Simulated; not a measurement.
**InP: a single-point run**

Wanted: a converged single-point run for InP, and a check of what comes out. The structure is shown as the input types it.

The COD entry's cell or inner coordinates are ideal or old and differ from later refinements, so a difference from it is no clean test against experiment.

Program: an electronic-structure code. Level of theory: DFT, r2SCAN, all-electron LAPW, scalar-relativistic; levels and slopes on a fine mesh, independent-particle optical spectra. These are calculated values, not measurements.

1 further run of the same task is left out (it didn't finish).

### 1 Starting point

It takes space group F-43m (No. 216, cubic). The conventional cell has a = 5.907 Å, b = 5.907 Å, c = 5.907 Å, α = 90.00°, β = 90.00°, γ = 90.00°. In (site symmetry -43m) has 4 P at 2.56 Å as nearest neighbours. P (site symmetry -43m) is surrounded by 4 In at 2.56 Å.

Coordinates:

```cif
data_structure
_symmetry_space_group_name_H-M 'P 1'
_symmetry_Int_Tables_number 1
_cell_length_a 4.1771
_cell_length_b 4.1771
_cell_length_c 4.1771
_cell_angle_alpha 60.000
_cell_angle_beta 60.000
_cell_angle_gamma 60.000
_cell_volume 51.54
loop_
_atom_site_label
_atom_site_type_symbol
_atom_site_fract_x
_atom_site_fract_y
_atom_site_fract_z
_atom_site_occupancy
In1 In 0.00000 0.00000 0.00000 1
P1 P 0.75000 0.75000 0.75000 1
```

### 2 Input and run

input.yaml

```yaml
crystal:
  lattice:
    - [0.0, 2.95367427769, 2.95367427769]
    - [2.95367427769, 0.0, 2.95367427769]
    - [2.95367427769, 2.95367427769, 0.0]
  atoms:
    - { symbol: In, position: [0.0, 0.0, 0.0] }
    - { symbol: P, position: [0.75, 0.75, 0.75] }
kpoints:
  mp_grid: { grid: [6, 6, 6], kspacing: 0.3 }
scf:
  occupations: { method: fixed }
  max_iter: 75
hamiltonian:
  xc: r2scan
  pseudopotentials: { kind: all_electron, lapw: { basis_error: 0.001 } }
output:
  forces: true
  stress: true
  eigenvalues: true
  eigenstates:
    nscf_kmesh: { grid: [12, 12, 12] }
    de_dk: true
    e_range: [-9, 11.02723025856]
  optics:
    e_range: [0, 30]
    de: 0.2
    sigma: 0.15
    bands: { spectra_wanted_up_to: 30 }
    nscf_kmesh: { grid: [12, 12, 12] }
checkpoint:
  write: ck
  write_wavefunctions: false
```

Command:

```
dft run input.yaml --threads 1 --pin off --max-ram 3072MiB --backend cpu --events-out ev --progress --plain --runs-dir out
```

The log of the run:

```text
Error: invalid value for `kpoints.mp_grid.kspacing`: mutually exclusive with `grid` — set one or the other
```

Run time: 0.29 s. Hardware: 1 thread of Arm Neoverse V1, shared host; peak memory 0.059 GiB.

### 3 What went wrong

The program refused the input before any cycle. It says: «invalid value for `kpoints.mp_grid.kspacing`: mutually exclusive with `grid` — set one or the other»

The suspect setting: kpoints.mp_grid.kspacing is 0.3. No mesh follows from the k-point block as it stands.

Remedy: delete kpoints.mp_grid.kspacing.

### 4 The mended run

Besides the cure, the input differs in scf.max_iter.

Edit input.yaml of step 2 so:

```diff
@@ -9,6 +9,5 @@
 kpoints:
-  mp_grid: { grid: [6, 6, 6], kspacing: 0.3 }
+  mp_grid: { grid: [6, 6, 6] }
 scf:
   occupations: { method: fixed }
-  max_iter: 75
 hamiltonian:
```

Command:

```
dft run input.yaml --threads 1 --pin off --max-ram 3072MiB --backend cpu --events-out ev --progress --plain --runs-dir out
```

The main lines of its log:

```text
[...]
Basis set: ecut = 239.56301428227866 eV, 411 PW (Γ), exchange–correlation at level 3
[...]
k-points: 16 of 216 (time reversal used)
[...]
SCF iter   1: F=—  HF=-169381.950417 eV  |F-HF|=—  |Δ(HF+E_count)|=         —  Δρ=3.48e-2  dr2=1.17e0  dr2_τ=1.90e-1  ethr=3.45e-3  ⟨swp⟩=2.0  Hψ=2258  notcnv=0
preconditioner: auto → none  [insulator: Δε(μ)=1.247 eV  Ē_g=14.956 eV  n_scr=14 (ndim 8)  ℏωp=21.9 eV  f_vac=0.044  ε∞_Penn≈3.2]
[...]
SCF iter   2: F=—  HF=-169381.689938 eV  |F-HF|=—  |Δ(HF+E_count)|=   2.60e-1  Δρ=1.19e-2  dr2=5.59e-2  dr2_τ=2.13e-1  ethr=1.64e-4  ⟨swp⟩=2.0  Hψ=1817  notcnv=0
[...]
SCF iter   8: F=—  HF=-169381.705993 eV  |F-HF|=—  |Δ(HF+E_count)|=   9.37e-9  Δρ=4.54e-7  dr2=1.71e-10  dr2_τ=3.81e-10  ethr=2.83e-11  ⟨swp⟩=3.2  Hψ=1127  notcnv=0
SCF iter   9: F=-169381.705993 eV  HF=-169381.705993 eV  |F-HF|=1.16e-10  |Δ(HF+E_count)|=   2.27e-9  Δρ=3.58e-8  dr2=1.11e-12  dr2_τ=7.13e-12  ethr=2.46e-12 (applied; sched 1.00e-12)  ⟨swp⟩=3.0  Hψ=1065  notcnv=0
[...]
SCF converged after 9 iterations
Free energy (F): -169381.705993 eV
[...]
E sigma→0 (E₀):  -169381.705993 eV
Fermi energy:    8.578856 eV
[...]
  P = ⅓ Tr σ = -0.0221 GPa (-0.221 kbar)
[...]
```

It took 61 s on 1 thread of Arm Neoverse V1, shared host; peak memory 0.35 GiB.

### 5 Summary of results

| quantity | value |
| --- | --- |
| first try | refused |
| cause | ill-defined k-mesh |
| second try | converged, 9 SCF cycles |
| total energy | -169381.7060 eV |
| pressure | -0.02 GPa |
| gap on the mesh | 1.03 eV |
| largest force | 0.000 eV/Å |

**Reading.** The mended input goes through in 9 SCF cycles.

The gaps are Kohn-Sham values of a semilocal functional, not quasiparticle or optical gaps. Such gaps usually fall short of the measured ones.
